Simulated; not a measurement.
**Mg2CdN2 (P-3m1): scan of the energy under strain**

The task is a scan of the energy under strain, for Mg2CdN2 (P-3m1).

Computed with the Python package of the program. Level of theory: DFT PBE, plane waves, PAW.

### 1 Starting point

Symmetry: P-3m1, No. 164, trigonal system. Conventional cell: a = 3.553 Å, b = 3.553 Å, c = 5.984 Å, α = 90.00°, β = 90.00°, γ = 120.00°. Mg (site symmetry 3m) has 4 N at 2.10 to 2.28 Å as nearest neighbours. Around Cd (site symmetry -3m) lie 6 N at 2.62 Å and 6 Mg at 2.92 Å. Around N (site symmetry 3m) lie 4 Mg at 2.10 to 2.28 Å and 3 Cd at 2.62 Å.

No structure file is read: the coordinates are typed or built in the script.

### 2 The code

mg2cdn2.py reads:

```python
"""Energy of Mg2CdN2 under biaxial strain, ions carried with the cell."""

import dft as az
import numpy as np
from tabulate import tabulate

VECTORS = np.array([
    [3.55288, 0.0, 0.0],
    [-1.77644, 3.07689, 0.0],
    [0.0, 0.0, 5.98383],
])
SITES = [
    ("Mg", (2 / 3, 1 / 3, 0.15344)),
    ("Mg", (1 / 3, 2 / 3, 0.84656)),
    ("Cd", (0.0, 0.0, 0.5)),
    ("N", (2 / 3, 1 / 3, 0.77223)),
    ("N", (1 / 3, 2 / 3, 0.22777)),
]


def make_crystal(cell):
    crystal = az.Crystal(lattice=az.Lattice.of(cell))
    for symbol, position in SITES:
        crystal = crystal.atom(symbol, position)
    return crystal

# clamped ions: the fractional positions stay as typed
values = np.linspace(-0.03, 0.03, 7)
energies = []
for d in values:
    strain = np.diag([d, d, 0])
    cell = VECTORS @ (np.eye(3) + strain)
    setup = (
        make_crystal(cell).calculation()
        .functional(az.Functional.PBE)
        .basis(19 * az.Ha)
        .occupations("fermi_dirac", width=0.02)  # fractional filling near the Fermi level
        .kpoints(6, 6, 4)  # sampling of the Brillouin zone
        .stress()  # GPa
    )
    r = setup.run(threads=1, backend="cpu").report
    energies.append(r["free_energy_ev"] / len(SITES))
    s = r["stress_gpa"]
    print(f"d = {d:+.4f}  stress xx yy zz xy (GPa, compression positive): {s[0][0]:8.3f} {s[1][1]:8.3f} {s[2][2]:8.3f} {s[0][1]:8.3f}")
energies = np.array(energies)

print(tabulate(zip(values, 1000 * (energies - energies.min())), headers=["strain", "dE (meV/atom)"], floatfmt=".3f"))
curvature = 2 * np.polyfit(values, energies, 3)[1]
volume = abs(np.linalg.det(VECTORS)) / len(SITES)
print(f"d2E/dd2 over the volume: {curvature / volume * 160.21766:.1f} GPa")
```

### 3 The calls as engine input

The package turns the script's settings into the engine's input (first run):

```yaml
crystal:
  lattice:
    - [3.4462935999999997, 0.0, 0.0]
    - [-1.7231467999999999, 2.9845833, 0.0]
    - [0.0, 0.0, 5.98383]
  atoms:
    - { symbol: Mg, position: [0.6666666666666666, 0.3333333333333333, 0.15344] }
    - { symbol: Mg, position: [0.3333333333333333, 0.6666666666666666, 0.84656] }
    - { symbol: Cd, position: [0.0, 0.0, 0.5] }
    - { symbol: "N", position: [0.6666666666666666, 0.3333333333333333, 0.77223] }
    - { symbol: "N", position: [0.3333333333333333, 0.6666666666666666, 0.22777] }
basis:
  ecutwfc: 517.016338673772
kpoints:
  mp_grid:
    grid: [6, 6, 4]
hamiltonian:
  xc: pbe
scf:
  occupations:
    method: fermi_dirac
    width: 0.02
output:
  stress: true
```

### 4 Launch

Command:

```console
$ python mg2cdn2.py
```

Standard output:

```text
DeckWarning: crystal.lattice misses the space group found at crystal.symmetry.tolerance 1.0e-5 in a digit that the deck types, which is why this is a warning: making the lattice exact moves one of its numbers by a whole unit of that number's last typed [...]
d = -0.0300  stress xx yy zz xy (GPa, compression positive):    9.651    9.651    4.012    0.000
d = -0.0200  stress xx yy zz xy (GPa, compression positive):    5.943    5.943    2.426    0.000
d = -0.0100  stress xx yy zz xy (GPa, compression positive):    2.607    2.607    0.973   -0.000
d = +0.0000  stress xx yy zz xy (GPa, compression positive):   -0.389   -0.389   -0.359    0.000
d = +0.0100  stress xx yy zz xy (GPa, compression positive):   -3.073   -3.073   -1.579    0.000
d = +0.0200  stress xx yy zz xy (GPa, compression positive):   -5.466   -5.466   -2.693    0.000
d = +0.0300  stress xx yy zz xy (GPa, compression positive):   -7.548   -7.548   -3.675    0.000
  strain    dE (meV/atom)
--------  ---------------
  -0.030           20.937
  -0.020            8.579
  -0.010            1.755
   0.000            0.000
   0.010            2.886
   0.020           10.007
   0.030           20.941
d2E/dd2 over the volume: 569.9 GPa
```

(Warnings from the package without file and line, shortened, repeats left out.)

It took 21 s on 1 thread of Arm Neoverse V1, shared host; peak memory 0.44 GiB.

### 5 Inputs of later runs

The engine's inputs for some of the other runs:

Run 2, against run 1:

```diff
@@ -3,2 +3,2 @@
-    - [3.4462935999999997, 0.0, 0.0]
-    - [-1.7231467999999999, 2.9845833, 0.0]
+    - [3.4818224, 0.0, 0.0]
+    - [-1.7409112, 3.0153522, 0.0]
```

Run 3, against run 1:

```diff
@@ -3,2 +3,2 @@
-    - [3.4462935999999997, 0.0, 0.0]
-    - [-1.7231467999999999, 2.9845833, 0.0]
+    - [3.5173512, 0.0, 0.0]
+    - [-1.7586756, 3.0461211, 0.0]
```

Run 4, against run 1:

```diff
@@ -3,2 +3,2 @@
-    - [3.4462935999999997, 0.0, 0.0]
-    - [-1.7231467999999999, 2.9845833, 0.0]
+    - [3.55288, 0.0, 0.0]
+    - [-1.77644, 3.07689, 0.0]
```

### 6 What each run gave

One row for each of the 7 runs:

```
run  strain  energy from run 4 (meV/atom)  pressure (GPa)  SCF cycles  CPU time (s)
  1  -0.030                         20.94            7.77           6             3
  2  -0.020                          8.58            4.77           6           2.8
  3  -0.010                          1.75            2.06           6           2.7
  4   0.000                          0.00           -0.38           6           2.7
  5   0.010                          2.89           -2.58           6           2.9
  6   0.020                         10.01           -4.54           6           2.9
  7   0.030                         20.94           -6.26           6           2.9
```

Energies are free energies F = E - TS of the smeared occupations. 

### 7 Summary of results

| quantity | value |
| --- | --- |
| curvature under the strain | 569.9 GPa |
| runs compared | 7 |
| range of energy | 20.94 meV/atom |
| lowest point, strain | 0.000 |

In words: Against the unstrained cell the energy per atom changes by +20.94 meV at one end of the scan and +20.94 meV at the other, and its second derivative over the volume is 569.9 GPa. The curvature belongs to this strain pattern and to the cell's stress; it equals a single elastic constant only for simple patterns. The structure comes from a database of computed cells and needn't be a stable or known phase. The ions keep their fractional positions (clamped ions).
